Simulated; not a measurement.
**BaS: candidate structures**

Aim: relax 2 candidate structures of BaS by the same steps and rank them by energy.

Computed with an electronic-structure code (DFT PBE, scalar-relativistic, plane waves, PAW, unless a step's input says otherwise).

### 1 The system as given

Symmetry: F-43m, No. 216, cubic system. Conventional cell: a = 6.574 Å, b = 6.574 Å, c = 6.574 Å, α = 90.00°, β = 90.00°, γ = 90.00°. Ba (site symmetry -43m) is surrounded by 4 S at 2.85 Å. S (site symmetry -43m) is surrounded by 4 Ba at 2.85 Å.

Coordinates:

```
CELL_PARAMETERS angstrom
0.00000 3.28682 3.28682
3.28682 0.00000 3.28682
3.28682 3.28682 0.00000
ATOMIC_POSITIONS crystal
Ba 0.00000 0.00000 0.00000
S 0.75000 0.75000 0.75000
```

This is candidate A: zinc blende type (F-43m, No. 216).

### 2 Quick check of gap, pressure and forces (candidate A)

input.yaml

```yaml
crystal:
  lattice:
    - [0.0, 3.2868155677, 3.2868155677]
    - [3.2868155677, 0.0, 3.2868155677]
    - [3.2868155677, 3.2868155677, 0.0]
  atoms:
    - { symbol: Ba, position: [0.0, 0.0, 0.0] }
    - { symbol: S, position: [0.75, 0.75, 0.75] }
basis:
  ecutwfc: 420
kpoints:
  mp_grid: { grid: [6, 6, 6] }
hamiltonian:
  xc: pbe
scf:
  occupations: { method: gaussian, width: 0.1 }
  lower_state_search: "off"
output:
  forces: true
  stress: true
  eigenvalues: true
```

Command:

```bash
> dft run input.yaml --threads 1 --pin off --max-ram 2560MiB --backend cpu --events-out ev --progress --plain --runs-dir out
```

Output, cut to the lines that bear on the results:

```text
Warning: RAYON_NUM_THREADS=1 ignored (pool sized by the plan → 1); use --threads N
[...]
Pseudopotentials: kind: paw
Pseudopotential: Ba, paw, valence charge 10, recommended cutoff 420 eV (normal), Ba.paw
Pseudopotential: S, paw, valence charge 6, recommended cutoff 420 eV (normal), S.paw
Functional definition: PBE
[...]
Crystal: 2 atoms, lattice volume = 71.016 Å³
Basis set: ecut = 420 eV, 1411 PW (Γ), exchange–correlation on 64×64×64 points (8 copies of the dense FFT grid, shifted against one another)
Bands: 12, of which v1, the nominal top of the filled ones, is band 8 counted from 1 (7 counted from 0)
Symmetry: 24 space group operations
Space group: F-43m (ITA 216), of the structure as read, at distance tolerance 4.1e-5 Å
[...]
SCF converged after 6 iterations
Free energy (F): -6855.049535 eV
[...]
E sigma→0 (E₀):  -6855.049535 eV
Fermi energy:    6.331627 eV
[...]
--- Forces (eV/Å), atoms counted from 1 ---
  atom   1  Ba    -0.00000000     0.00000000     0.00000000
  atom   2  S      0.00000000    -0.00000000    -0.00000000
[...]
--- Stress (GPa, compression-positive) ---
        8.422367       0.000000      -0.000000
        0.000000       8.422367       0.000000
       -0.000000       0.000000       8.422367
  P = ⅓ Tr σ = 8.4224 GPa (84.224 kbar)
--- Band table (eV; the first three rows and the last of 16) ---
  k-point 0: bands = ["-20.6851", "-5.9227", "-5.9227", "-5.9227", "-5.4275", "3.7060", "3.7060", "3.7060", "7.8140", "10.0943", "10.0943", "12.0482"]
[...]
```

Run time: 1.6 s. Hardware: 1 thread of Arm Neoverse V2, shared host; peak memory 0.3 GiB.

The probe gives pressure 8.4 GPa, largest force 0.00 eV/Å, gap on this mesh 2.97 eV. Stress or forces are large, so a loose relaxation on a coarse mesh comes first.

### 3 Rough relaxation on the coarse mesh (candidate A)

input.yaml, as its differences from that of step 2:

```diff
@@ -11,3 +11,3 @@
 kpoints:
-  mp_grid: { grid: [6, 6, 6] }
+  mp_grid: { grid: [4, 4, 4] }
 hamiltonian:
@@ -21 +21,6 @@
   eigenvalues: true
+relax:
+  adjacent_minimum: "off"
+  f_tol: 0.04
+  max_steps: 70
+  cell: { stress_tol: 0.4 }
```

Command:

```bash
> dft run input.yaml --threads 1 --pin off --max-ram 2560MiB --backend cpu --events-out ev --progress --plain --runs-dir out
```

Output:

```text
Warning: RAYON_NUM_THREADS=1 ignored (pool sized by the plan → 1); use --threads N
Engine: dft, aarch64-unknown-linux-gnu
Pseudopotentials: kind: paw
Pseudopotential: Ba, paw, valence charge 10, recommended cutoff 420 eV (normal), Ba.paw
Pseudopotential: S, paw, valence charge 6, recommended cutoff 420 eV (normal), S.paw
Functional definition: PBE
  parameter kappa = 0.804
  parameter beta = 0.06672455060314922
  exchange = pbe_x(kappa = kappa, mu = beta*pi^2/3)
  correlation = pbe_c(beta = beta)
Crystal: 2 atoms, lattice volume = 71.016 Å³
Basis set: ecut = 420 eV, 1411 PW (Γ), exchange–correlation on 64×64×64 points (8 copies of the dense FFT grid, shifted against one another)
Bands: 12, of which v1, the nominal top of the filled ones, is band 8 counted from 1 (7 counted from 0)
Symmetry: 24 space group operations
Space group: F-43m (ITA 216), of the structure as read, at distance tolerance 4.1e-5 Å
k-points: 8 of 64 (time reversal used)
Non-local potential: Ba, projectors of the file, l = 0: 3, l = 1: 2, l = 2: 2, l = 3: 2
Non-local potential: S, projectors of the file, l = 0: 2, l = 1: 2, l = 2: 2
PAW form: soft (Blöchl's): semilocal exchange-correlation on the pseudo side does not see the compensation charge
PAW one-centre angular grid: Ba, 194 points (default); XC on 64 Gauss nodes
PAW one-centre angular grid: S, 110 points (default); XC on 64 Gauss nodes
Initial density: superposition of atomic densities (neutral atoms: chi_scale 0, normalization atom), corrected by the library's trained network
Initial wavefunctions: pseudopotential atomic-orbital guess
Functional: x = pbe(κ = 0.804, μ = 0.2195149727645171), c = pbe(β = 0.06672455060314922)
SCF iter   1: F=—  HF=-6855.050624 eV  |F-HF|=—  |Δ(HF+E_count)|=         —  Δρ=8.34e-4  dr2=4.90e-4  ethr=1.77e-3  ⟨swp⟩=8.4  Hψ=773  notcnv=0
preconditioner: auto → none  [insulator: Δε(μ)=2.950 eV  Ē_g=11.749 eV  σ=0.100 eV  W_gap=1.00  n_scr=14 (ndim 8)  ℏωp=16.5 eV  f_vac=0.071  D(μ)=0.00/eV (n_scr^D=0)  ε∞_Penn≈3.0]
SCF iter   2: F=—  HF=-6855.050731 eV  |F-HF|=—  |Δ(HF+E_count)|=   1.07e-4  Δρ=3.58e-4  dr2=4.71e-5  ethr=3.06e-6  ⟨swp⟩=2.0  Hψ=222  notcnv=0
SCF iter   3: F=—  HF=-6855.050956 eV  |F-HF|=—  |Δ(HF+E_count)|=   2.25e-4  Δρ=1.58e-4  dr2=8.49e-6  ethr=2.94e-7  ⟨swp⟩=2.0  Hψ=148  notcnv=0
SCF iter   4: F=—  HF=-6855.051032 eV  |F-HF|=—  |Δ(HF+E_count)|=   7.67e-5  Δρ=3.31e-5  dr2=1.35e-6  ethr=5.31e-8  ⟨swp⟩=2.0  Hψ=152  notcnv=0
iter 5 did not close the SCF: its close was put off for the readings that it lacked (scf_convergence_deferred on its scf_iter line)
SCF iter   5: F=-6855.051034 eV  HF=-6855.051033 eV  |F-HF|=8.18e-8  |Δ(HF+E_count)|=   1.00e-6  Δρ=9.18e-6  dr2=7.35e-8  ethr=8.44e-9  ⟨swp⟩=2.6  Hψ=147  notcnv=0
SCF iter   6: F=-6855.051034 eV  HF=-6855.051034 eV  |F-HF|=1.64e-8  |Δ(HF+E_count)|=   1.09e-7  Δρ=2.17e-6  dr2=2.88e-9  ethr=4.59e-10  ⟨swp⟩=3.9  Hψ=508  notcnv=0
SCF 1 converged in 6 iterations: F = -6855.051034 eV  dr2 = 2.88e-9
relax step   1: F+E_penalty+E_count = -6855.05103358 eV  Δ(F+E_penalty+E_count) = +0.000e0 eV  max|allowed force component| = 9.252e-17 eV/Å  Δτ_max = 0.0000 Å  P = +8.394 GPa  Ω = 71.016 Å³  (6 SCF iters, dr2 threshold 1.00e-7 eV, accepted)
Crystal: 2 atoms, lattice volume = 81.917 Å³
Basis set: ecut = 420 eV, 1639 PW (Γ), exchange–correlation on 64×64×64 points (8 copies of the dense FFT grid, shifted against one another)
Initial density: handed on by an earlier stage of this run
Initial wavefunctions: those handed on with the density
iter 1 solved again at ethr=1.19e-4 eV; its pass at ethr=3.10e-3 eV (dr2=1.90e-2 eV) is discarded
SCF iter   1: F=—  HF=-6855.369656 eV  |F-HF|=—  |Δ(HF+E_count)|=         —  Δρ=3.48e-3  dr2=1.88e-2  ethr=1.19e-4  ⟨swp⟩=1.8  Hψ=972  notcnv=0
preconditioner: auto → none  [insulator: Δε(μ)=2.905 eV  Ē_g=11.562 eV  σ=0.100 eV  W_gap=1.00  n_scr=14 (ndim 8)  ℏωp=15.4 eV  f_vac=0.169  D(μ)=0.00/eV (n_scr^D=0)  ε∞_Penn≈2.8]
SCF iter   2: F=—  HF=-6855.374538 eV  |F-HF|=—  |Δ(HF+E_count)|=   4.88e-3  Δρ=1.82e-3  dr2=3.78e-3  ethr=1.18e-4  ⟨swp⟩=2.6  Hψ=172  notcnv=0
SCF iter   3: F=—  HF=-6855.377326 eV  |F-HF|=—  |Δ(HF+E_count)|=   2.79e-3  Δρ=6.06e-4  dr2=6.58e-4  ethr=2.36e-5  ⟨swp⟩=2.5  Hψ=175  notcnv=0
SCF iter   4: F=—  HF=-6855.377410 eV  |F-HF|=—  |Δ(HF+E_count)|=   8.32e-5  Δρ=1.91e-4  dr2=3.99e-5  ethr=4.11e-6  ⟨swp⟩=2.0  Hψ=131  notcnv=0
SCF iter   5: F=—  HF=-6855.377402 eV  |F-HF|=—  |Δ(HF+E_count)|=   7.60e-6  Δρ=3.92e-5  dr2=1.12e-6  ethr=2.50e-7  ⟨swp⟩=2.1  Hψ=154  notcnv=0
SCF iter   6: F=-6855.377405 eV  HF=-6855.377405 eV  |F-HF|=2.62e-8  |Δ(HF+E_count)|=   3.46e-6  Δρ=3.07e-6  dr2=1.16e-8  ethr=1.25e-9  ⟨swp⟩=9.4  Hψ=739  notcnv=0
SCF 2 converged in 6 iterations: F = -6855.377405 eV  dr2 = 1.16e-8
relax step   2: F+E_penalty+E_count = -6855.37740540 eV  Δ(F+E_penalty+E_count) = -3.264e-1 eV  max|allowed force component| = 4.626e-17 eV/Å  Δτ_max = 0.0000 Å  P = +1.888 GPa  Ω = 81.917 Å³  energy of the carried Pulay correction = -1.390e-4 eV  (6 SCF iters, dr2 threshold 2.00e-7 eV, accepted)
Crystal: 2 atoms, lattice volume = 85.730 Å³
Basis set: ecut = 420 eV, 1687 PW (Γ), exchange–correlation on 64×64×64 points (8 copies of the dense FFT grid, shifted against one another)
iter 1 solved again at ethr=1.21e-5 eV; its pass at ethr=3.10e-3 eV (dr2=1.94e-3 eV) is discarded
SCF iter   1: F=—  HF=-6855.403133 eV  |F-HF|=—  |Δ(HF+E_count)|=         —  Δρ=1.00e-3  dr2=1.86e-3  ethr=1.21e-5  ⟨swp⟩=2.6  Hψ=985  notcnv=0
preconditioner: auto → none  [insulator: Δε(μ)=2.817 eV  Ē_g=11.507 eV  σ=0.100 eV  W_gap=1.00  n_scr=14 (ndim 8)  ℏωp=15.0 eV  f_vac=0.143  D(μ)=0.00/eV (n_scr^D=0)  ε∞_Penn≈2.7]
SCF iter   2: F=—  HF=-6855.403724 eV  |F-HF|=—  |Δ(HF+E_count)|=   5.92e-4  Δρ=5.53e-4  dr2=4.10e-4  ethr=1.16e-5  ⟨swp⟩=2.6  Hψ=160  notcnv=0
SCF iter   3: F=—  HF=-6855.404221 eV  |F-HF|=—  |Δ(HF+E_count)|=   4.97e-4  Δρ=1.46e-4  dr2=3.06e-5  ethr=2.56e-6  ⟨swp⟩=2.9  Hψ=153  notcnv=0
SCF iter   4: F=—  HF=-6855.404226 eV  |F-HF|=—  |Δ(HF+E_count)|=   5.28e-6  Δρ=6.99e-5  dr2=1.07e-5  ethr=1.91e-7  ⟨swp⟩=2.6  Hψ=166  notcnv=0
SCF iter   5: F=—  HF=-6855.404227 eV  |F-HF|=—  |Δ(HF+E_count)|=   5.24e-7  Δρ=1.28e-5  dr2=3.34e-7  ethr=6.67e-8  ⟨swp⟩=2.0  Hψ=123  notcnv=0
SCF iter   6: F=-6855.404228 eV  HF=-6855.404227 eV  |F-HF|=1.22e-8  |Δ(HF+E_count)|=   6.37e-7  Δρ=1.47e-6  dr2=2.56e-9  ethr=1.25e-9  ⟨swp⟩=9.0  Hψ=724  notcnv=0
SCF 3 converged in 6 iterations: F = -6855.404228 eV  dr2 = 2.56e-9
relax step   3: F+E_penalty+E_count = -6855.40422750 eV  Δ(F+E_penalty+E_count) = -2.682e-2 eV  max|allowed force component| = 4.626e-17 eV/Å  Δτ_max = 0.0000 Å  P = +0.422 GPa  Ω = 85.730 Å³  energy of the carried Pulay correction = -1.831e-4 eV  (6 SCF iters, dr2 threshold 2.00e-7 eV, accepted)
Crystal: 2 atoms, lattice volume = 87.045 Å³
iter 1 solved again at ethr=1.63e-6 eV; its pass at ethr=3.10e-3 eV (dr2=2.60e-4 eV) is discarded
SCF iter   1: F=—  HF=-6855.405730 eV  |F-HF|=—  |Δ(HF+E_count)|=         —  Δρ=3.28e-4  dr2=2.10e-4  ethr=1.63e-6  ⟨swp⟩=3.4  Hψ=967  notcnv=0
preconditioner: auto → none  [insulator: Δε(μ)=2.767 eV  Ē_g=11.482 eV  σ=0.100 eV  W_gap=1.00  n_scr=14 (ndim 8)  ℏωp=14.9 eV  f_vac=0.134  D(μ)=0.00/eV (n_scr^D=0)  ε∞_Penn≈2.7]
SCF iter   2: F=—  HF=-6855.405811 eV  |F-HF|=—  |Δ(HF+E_count)|=   8.10e-5  Δρ=1.83e-4  dr2=4.80e-5  ethr=1.31e-6  ⟨swp⟩=2.8  Hψ=163  notcnv=0
SCF iter   3: F=—  HF=-6855.405862 eV  |F-HF|=—  |Δ(HF+E_count)|=   5.12e-5  Δρ=7.59e-5  dr2=9.04e-6  ethr=3.00e-7  ⟨swp⟩=2.6  Hψ=145  notcnv=0
SCF iter   4: F=—  HF=-6855.405862 eV  |F-HF|=—  |Δ(HF+E_count)|=   4.80e-8  Δρ=2.16e-5  dr2=1.01e-6  ethr=5.65e-8  ⟨swp⟩=2.1  Hψ=144  notcnv=0
SCF iter   5: F=-6855.405863 eV  HF=-6855.405862 eV  |F-HF|=6.84e-8  |Δ(HF+E_count)|=   5.11e-7  Δρ=4.54e-6  dr2=3.62e-8  ethr=1.25e-9  ⟨swp⟩=9.1  Hψ=720  notcnv=0
SCF 4 converged in 5 iterations: F = -6855.405863 eV  dr2 = 3.62e-8
relax step   4: F+E_penalty+E_count = -6855.40586254 eV  Δ(F+E_penalty+E_count) = -1.635e-3 eV  max|allowed force component| = 4.163e-17 eV/Å  Δτ_max = 0.0000 Å  P = -0.015 GPa  Ω = 87.045 Å³  energy of the carried Pulay correction = -1.978e-4 eV  (5 SCF iters, dr2 threshold 2.00e-7 eV, accepted)
Basis set: ecut = 420 eV, 1687 PW (Γ), exchange–correlation on 72×72×72 points (8 copies of the dense FFT grid, shifted against one another)
Initial wavefunctions: pseudopotential atomic-orbital guess (no wavefunctions were taken with the density)
iter 1 solved again at ethr=7.83e-7 eV; its pass at ethr=3.10e-3 eV (dr2=1.25e-4 eV) is discarded
SCF iter   1: F=—  HF=-6855.406451 eV  |F-HF|=—  |Δ(HF+E_count)|=         —  Δρ=5.97e-5  dr2=3.55e-7  ethr=7.83e-7  ⟨swp⟩=3.0  Hψ=1048  notcnv=0
preconditioner: auto → none  [insulator: Δε(μ)=2.750 eV  Ē_g=11.479 eV  σ=0.100 eV  W_gap=1.00  n_scr=14 (ndim 8)  ℏωp=14.9 eV  f_vac=0.124  D(μ)=0.00/eV (n_scr^D=0)  ε∞_Penn≈2.7]
SCF iter   2: F=—  HF=-6855.406459 eV  |F-HF|=—  |Δ(HF+E_count)|=   8.00e-6  Δρ=3.03e-5  dr2=8.65e-8  ethr=2.22e-9  ⟨swp⟩=2.0  Hψ=158  notcnv=0
SCF iter   3: F=—  HF=-6855.406461 eV  |F-HF|=—  |Δ(HF+E_count)|=   1.60e-6  Δρ=1.46e-6  dr2=1.83e-9  ethr=5.41e-10  ⟨swp⟩=2.1  Hψ=153  notcnv=0
SCF iter   4: F=-6855.406461 eV  HF=-6855.406461 eV  |F-HF|=1.16e-10  |Δ(HF+E_count)|=   1.17e-9  Δρ=5.61e-7  dr2=4.00e-10  ethr=8.00e-12  ⟨swp⟩=5.6  Hψ=451  notcnv=0
SCF 5 converged in 4 iterations: F = -6855.406461 eV  dr2 = 4.00e-10
relax step   5: F+E_penalty+E_count = -6855.40646079 eV  Δ(F+E_penalty+E_count) = -5.982e-4 eV  max|allowed force component| = 3.701e-17 eV/Å  Δτ_max = 0.0000 Å  P = +0.001 GPa  Ω = 87.045 Å³  stress off target by 7.14e-4 GPa  SCF on the basis re-selected at this cell (its energy is not comparable with the rows above)  (4 SCF iters)
basis re-selected at this cell: Δ(F+E_penalty+E_count) = -5.982e-4 eV, ΔP = +0.016 GPa vs the last step (what re-selecting the basis moved, of the pressure what is left beyond the Pulay correction that the steps carried, after the strain that the cell walked since its last selection, with what the two solves' SCF thresholds leave and, on support functions, any second-order correction that the steps lacked; it is no measure of the basis error at this ecutwfc). The dense FFT grid was sized anew with the basis: this SCF ran on 36×36×36 points, the steps before it on 32×32×32, so part of this shift can come from that change (see relax.cell in the input reference). This SCF's stress stands 7.14e-4 GPa from its target on what of the cell is left free (relax.cell.stress_tol is 4.00e-1 GPa) and its largest allowed force component is 3.70e-17 eV/Å (relax.f_tol is 4.00e-2 eV/Å): within both
SCF converged after 4 iterations
Free energy (F): -6855.406461 eV
Harris-Foulkes:  -6855.406461 eV  (|F-HF|=1.16e-10)
Internal energy: -6855.406461 eV  (E = F + TS)
E sigma→0 (E₀):  -6855.406461 eV
Fermi energy:    4.501445 eV
--- Per-component energies (eV) ---
  E_band       = -92.022092
  E_kinetic    = 275.809976
  E_local      = -586.979882  (includes V_loc(G=0)·N_el)
  E_nonlocal   = 85.299981
  E_hartree    = 199.388703
  E_xc         = -266.157943
  E_vxc        = -224.213823  (∫ρ·V_xc dr)
  E_paw        = -5826.135787  (= ΣΔE_a)
  E_vpaw       = -40.715603  (= ΣTr[D̂ρ^β])
  E_aug_tail   = 0.000000  (compensation charges beyond the density's cutoff)
  E_ewald      = -736.631508
  E_smearing   = -0.000000  (= −TS)
  E_closure    = 0.000000  (closes the sum)
  Σ components = -6855.406461   (vs F -6855.406461, Δ=0.00e0)
--- Forces (eV/Å), atoms counted from 1 ---
  atom   1  Ba     0.00000000     0.00000000     0.00000000
  atom   2  S      0.00000000    -0.00000000    -0.00000000
  max |Σ_I F_I| component: 3.24e-17 eV/Å
--- Stress (GPa, compression-positive) ---
        0.000714       0.000000      -0.000000
        0.000000       0.000714       0.000000
       -0.000000       0.000000       0.000714
  P = ⅓ Tr σ = 0.0007 GPa (0.007 kbar)
--- Band table (eV; the first three rows and the last of 8) ---
  k-point 0: bands = ["-22.8936", "-8.0800", "-8.0800", "-8.0800", "-6.7796", "2.4483", "2.4483", "2.4483", "5.8727", "8.2055", "8.2055", "9.8756"]
  k-point 1: bands = ["-22.8863", "-8.4558", "-8.0999", "-8.0999", "-6.3927", "2.3802", "2.5828", "2.5828", "6.9312", "7.9603", "7.9603", "9.4557"]
  k-point 2: bands = ["-22.8788", "-8.7191", "-8.1196", "-8.1196", "-6.1291", "2.5325", "2.7046", "2.7046", "7.5352", "8.3638", "8.3638", "8.4705"]
  k-point 7: bands = ["-22.8739", "-8.7732", "-8.2252", "-8.1804", "-5.9208", "2.5076", "2.6209", "3.1231", "6.5640", "7.4267", "9.0320", "9.4153"]
--- Relaxed structure (4 steps of the walk, 4 accepted, 1 SCFs on fresh bases) ---
  F+E_penalty+E_count = -6855.40646079 eV   max|allowed force component| = 3.701e-17 eV/Å   (the final SCF, on the basis selected at the relaxed cell)
  cell:  # Å, volume = 87.0447 Å³
    - [4.793532557583793e-33, 3.517526726880158, 3.517526726880158]
    - [3.517526726880158, 4.350484574460475e-34, 3.517526726880158]
    - [3.517526726880158, 3.517526726880158, 2.5751045426851954e-33]
  atoms:
    - { symbol: Ba, position: [3.7110559029595703e-34, -4.882968293367855e-34, -5.8595619520414255e-34] }
    - { symbol: S, position: [0.7500000000000002, 0.7500000000000002, 0.7500000000000002] }
```

Wall time 5 s (1 thread of Arm Neoverse V2, shared host); peak memory 0.32 GiB.

Step by step:

```csv
step,energy from step 1 (eV/cell),largest force component (eV/Å),pressure (GPa),volume (Å³)
1,0.0000,0.0000,8.39,71.02
2,-0.3264,0.0000,1.89,81.92
3,-0.3532,0.0000,0.42,85.73
4,-0.3548,0.0000,-0.01,87.04
5,-0.3554,0.0000,0.00,87.04
```

Step 1 is the start. Step 5 repeats the geometry before it on a plane-wave basis chosen anew for that cell, so its energy need not be comparable with the rows above.

Lengths and angles in the start's conventional setting:

|  | before | after | change |
| --- | --- | --- | --- |
| a (Å) | 6.574 | 7.035 | +7.0 % |
| b (Å) | 6.574 | 7.035 | +7.0 % |
| c (Å) | 6.574 | 7.035 | +7.0 % |
| volume (Å³/atom) | 35.51 | 43.52 | +22.6 % |
| shortest distance (Å) | 2.846 | 3.046 | +7.0 % |
| space group (0.01 Å) | F-43m | F-43m | same |

Forces and stress were held to the start's 24 operations: a distortion of lower symmetry was not tested.

(Part 1 of 3 ends here.)
